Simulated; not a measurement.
# Al2Pd (Fm-3m): single point with PBEsol

Aim: the single point of Al2Pd with PBEsol.

Everything below comes from runs of the program. Logs are shortened: lines on timing, memory, paths and dates and some standing lists are left out, and cuts for length are marked.

**1. The cell of the first run**

It takes space group Fm-3m (No. 225, cubic). Conventional cell: a = 5.899 Å, b = 5.899 Å, c = 5.899 Å, α = 90.00°, β = 90.00°, γ = 90.00°. Around Pd (site symmetry m-3m) lie 8 Al at 2.55 Å. Al (site symmetry -43m) is surrounded by 4 Pd at 2.55 Å.

The cell comes from a database or a generator and needn't be the stable form of this composition.

**2. Single point, PBEsol (strain_shear_xy = 0)**

The input, input.yaml:

```yaml
crystal:
  lattice:
    - [0.0, 2.9495355677, 2.9495355677]
    - [2.9495355677, 0.0, 2.9495355677]
    - [2.9495355677, 2.9495355677, 0.0]
  atoms:
    - { symbol: Pd, position: [0.0, 0.0, 0.0] }
    - { symbol: Al, position: [0.75, 0.75, 0.75] }
    - { symbol: Al, position: [0.25, 0.25, 0.25] }
kpoints:
  mp_grid: { grid: [8, 8, 8] }
scf:
  occupations: { method: fermi_dirac, width: 0.05 }
hamiltonian:
  xc: pbesol
  pseudopotentials: { kind: all_electron, lapw: { basis_error: 0.002 } }
output:
  forces: true
  stress: true
  eigenvalues: true
```

Potentials or basis: all-electron LAPW, scalar-relativistic.

The run is started by

```console
> dft run input.yaml --threads 2 --pin off --max-ram 8192MiB --backend cpu --events-out ev --progress --plain --runs-dir out
```

The program printed:

```text
Warning: RAYON_NUM_THREADS=2 ignored (pool sized by the plan → 2); use --threads N
LAPW: plane waves up to 7.823 Å⁻¹, error target 2.0e-3 eV per atom; small_component_spin mean_spin; Al in spheres of 1.141 Å, 11 of its electrons in bands, Dirac shells []; Pd in spheres of 1.413 Å, 18 of its electrons in bands, Dirac shells [] (how accurate: hamiltonian.pseudopotentials.lapw.basis_error, Limitations)
Engine: dft, aarch64-unknown-linux-gnu
Pseudopotentials: kind: all_electron
Pseudopotential: Pd, LAPW, valence charge 18, lapw/all_electron/scalar/gaussian/Pd, Koelling and Harmon's equation, gaussian nucleus
Pseudopotential: Al, LAPW, valence charge 11, lapw/all_electron/scalar/gaussian/Al, Koelling and Harmon's equation, gaussian nucleus
Functional definition: PBEsol
  exchange = pbesol_x
  correlation = pbesol_c
Crystal: 3 atoms, lattice volume = 51.321 Å³
Basis set: ecut = 233.16058109607923 eV, 411 PW (Γ), exchange–correlation at level 2
Bands: 24, of which v1, the nominal top of the filled ones, is band 20 counted from 1 (19 counted from 0)
Symmetry: 48 space group operations
Space group: Fm-3m (ITA 225), of the structure as read, at distance tolerance 3.7e-5 Å
k-points: 29 of 512
Non-local potential: Pd, projectors of the file, none
Non-local potential: Al, projectors of the file, none
Initial density: superposition of atomic densities (chi_scale 0.1, normalization cell, long waves kept (reshape's long-wave potential 0.00 eV rms))
Initial wavefunctions: plane waves of lowest kinetic energy (no species holds an atomic orbital)
Functional: x = pbesol(κ = 0.804, μ = 0.12345679012345678), c = pbesol(β = 0.046)
iter 1 solved again at ethr=7.74e-3 eV; its pass at ethr=1.00e-1 eV (dr2=3.10e0 eV) is discarded
SCF iter   1: F=—  HF=-150434.591119 eV  |F-HF|=—  |Δ(HF+E_count)|=         —  Δρ=6.50e-2  dr2=3.11e0  ethr=7.74e-3  ⟨swp⟩=2.0  Hψ=4593  notcnv=0
preconditioner: auto → Kerker (q_TF=auto, 2.617 Å⁻¹)  [metal: Δε(μ)=0.050 eV  Ē_g=7.123 eV  σ=0.050 eV  W_gap=0.24  n_scr=14 (ndim 8)  ℏωp=20.7 eV  f_vac=0.000  D(μ)=2.40/eV (n_scr^D=14)]
SCF iter   2: F=—  HF=-150435.273994 eV  |F-HF|=—  |Δ(HF+E_count)|=   6.83e-1  Δρ=4.50e-2  dr2=1.89e0  ethr=7.74e-3  ⟨swp⟩=3.0  Hψ=2316  notcnv=0
iter 3 solved again at ethr=2.83e-4 eV; its pass at ethr=4.73e-3 eV (dr2=1.13e-1 eV) is discarded
SCF iter   3: F=—  HF=-150431.543403 eV  |F-HF|=—  |Δ(HF+E_count)|=    3.73e0  Δρ=1.28e-2  dr2=1.13e-1  ethr=2.83e-4  ⟨swp⟩=2.0  Hψ=3606  notcnv=0
SCF iter   4: F=—  HF=-150431.489739 eV  |F-HF|=—  |Δ(HF+E_count)|=         —  Δρ=6.64e-3  dr2=2.04e-2  ethr=2.82e-4  ⟨swp⟩=2.1  Hψ=2031  notcnv=0
the basis was enlarged: its passes take 126.4 KiB over the memory plan, 2 of 2 planned eigensolver slots
SCF iter   5: F=—  HF=-150431.488239 eV  |F-HF|=—  |Δ(HF+E_count)|=   1.50e-3  Δρ=1.97e-3  dr2=2.16e-3  ethr=5.09e-5  ⟨swp⟩=2.0  Hψ=1915  notcnv=0
SCF iter   6: F=—  HF=-150431.487807 eV  |F-HF|=—  |Δ(HF+E_count)|=   4.32e-4  Δρ=4.54e-4  dr2=2.19e-4  ethr=5.39e-6  ⟨swp⟩=2.0  Hψ=1915  notcnv=0
SCF iter   7: F=—  HF=-150431.487802 eV  |F-HF|=—  |Δ(HF+E_count)|=   5.49e-6  Δρ=3.56e-4  dr2=1.28e-4  ethr=5.46e-7  ⟨swp⟩=2.0  Hψ=1915  notcnv=0
SCF iter   8: F=—  HF=-150431.487769 eV  |F-HF|=—  |Δ(HF+E_count)|=   3.31e-5  Δρ=8.00e-5  dr2=5.91e-6  ethr=3.20e-7  ⟨swp⟩=2.2  Hψ=1924  notcnv=0
SCF iter   9: F=—  HF=-150431.487768 eV  |F-HF|=—  |Δ(HF+E_count)|=   9.13e-7  Δρ=2.40e-5  dr2=2.76e-7  ethr=1.48e-8  ⟨swp⟩=2.7  Hψ=1945  notcnv=0
SCF iter  10: F=-150431.487768 eV  HF=-150431.487768 eV  |F-HF|=1.46e-8  |Δ(HF+E_count)|=   7.61e-8  Δρ=5.49e-6  dr2=2.40e-8  ethr=6.90e-10  ⟨swp⟩=2.1  Hψ=1918  notcnv=0
SCF 1 converged in 10 iterations: F = -150431.487768 eV  dr2 = 2.40e-8
SCF converged after 10 iterations
Free energy (F): -150431.487768 eV
Harris-Foulkes:  -150431.487768 eV  (|F-HF|=1.46e-8)
Internal energy: -150431.476077 eV  (E = F + TS)
E sigma→0 (E₀):  -150431.481922 eV
Entropy (-TS):   -0.011691 eV (-3.897 meV/atom)
Fermi energy:    12.099386 eV
--- Per-component energies (eV) ---
  E_band       = -1242.393618
  E_kinetic    = 156430.730879
  E_xc         = -4843.368490
  E_electrostatic = -302018.838465  (all electrons and nuclei)
  E_smearing   = -0.011691  (= −TS)
  E_closure    = 0.000000  (closes the sum)
  E_atoms      = -150417.025506  (free atoms, spherical and without spin; not in F)
  Σ components = -150431.487768   (vs F -150431.487768, Δ=0.00e0)
  Basis errors (estimates in eV, not in F): energy 8.1e-4 per atom: plane waves 7.1e-4 (4.0e-4 summed), levels above the bands 2.1e-42, relativity 5.7e-9, radial functions 9.3e-5, core shells 2.6e-6; eigenvalues (radial functions only) 2.8e-6; not estimated: angular momenta, meshes, grids; target (lapw.basis_error) 2.0e-3; muffin-tin radii Al 1.141 Å, Pd 1.413 Å
--- Forces (eV/Å), atoms counted from 1 ---
  atom   1  Pd    -0.00000000     0.00000000    -0.00000000
  atom   2  Al    -0.00000000    -0.00000000    -0.00000000
  atom   3  Al     0.00000000     0.00000000     0.00000000
  max |Σ_I F_I| component: 8.67e-19 eV/Å
--- Stress (GPa, compression-positive) ---
       -0.688212       0.000000       0.000000
        0.000000      -0.688212       0.000000
        0.000000       0.000000      -0.688212
  P = ⅓ Tr σ = -0.6882 GPa (-6.882 kbar)
--- Band table (eV; the first three rows and the last of 29) ---
  k-point 0: bands = ["-90.6687", "-90.6670", "-73.1479", "-52.3513", "-52.3513", "-52.3513", "-52.3447", "-52.3447", "-52.3447", "-38.9052", "-38.9052", "-38.9052", "2.5133", "7.2619", "7.2619", "7.2619", "8.3796", "8.3796", "15.2791", "16.1089", "16.1089", "16.1089", "16.6427", "16.6427"]
  k-point 1: bands = ["-90.6687", "-90.6671", "-73.1478", "-52.3511", "-52.3510", "-52.3510", "-52.3449", "-52.3449", "-52.3449", "-38.9056", "-38.9053", "-38.9053", "2.7209", "7.1527", "7.3210", "7.3210", "8.3625", "8.3625", "13.6936", "15.3028", "15.3028", "15.6164", "17.5404", "17.5404"]
  k-point 2: bands = ["-90.6685", "-90.6673", "-73.1478", "-52.3504", "-52.3503", "-52.3503", "-52.3456", "-52.3456", "-52.3456", "-38.9065", "-38.9054", "-38.9054", "3.3228", "6.8783", "7.4447", "7.4447", "8.3651", "8.3651", "11.3228", "14.3708", "14.3708", "15.9551", "17.0659", "17.0659"]
  k-point 28: bands = ["-90.6679", "-90.6679", "-73.1478", "-52.3525", "-52.3521", "-52.3480", "-52.3480", "-52.3437", "-52.3436", "-38.9069", "-38.9069", "-38.9059", "6.3389", "6.3389", "7.1919", "7.6601", "8.2801", "8.9965", "9.2371", "9.2371", "10.9126", "16.9315", "16.9315", "18.1061"]
```

It took 4.9 s on 2 threads of Arm Neoverse V1, shared host; peak memory 0.3 GiB.

What came out:

| Item | Value |
| --- | --- |
| Free energy | -150431.4878 eV |
| Pressure | -0.7 GPa |
| Band gap on the k mesh | none (metal or under the smearing width) |
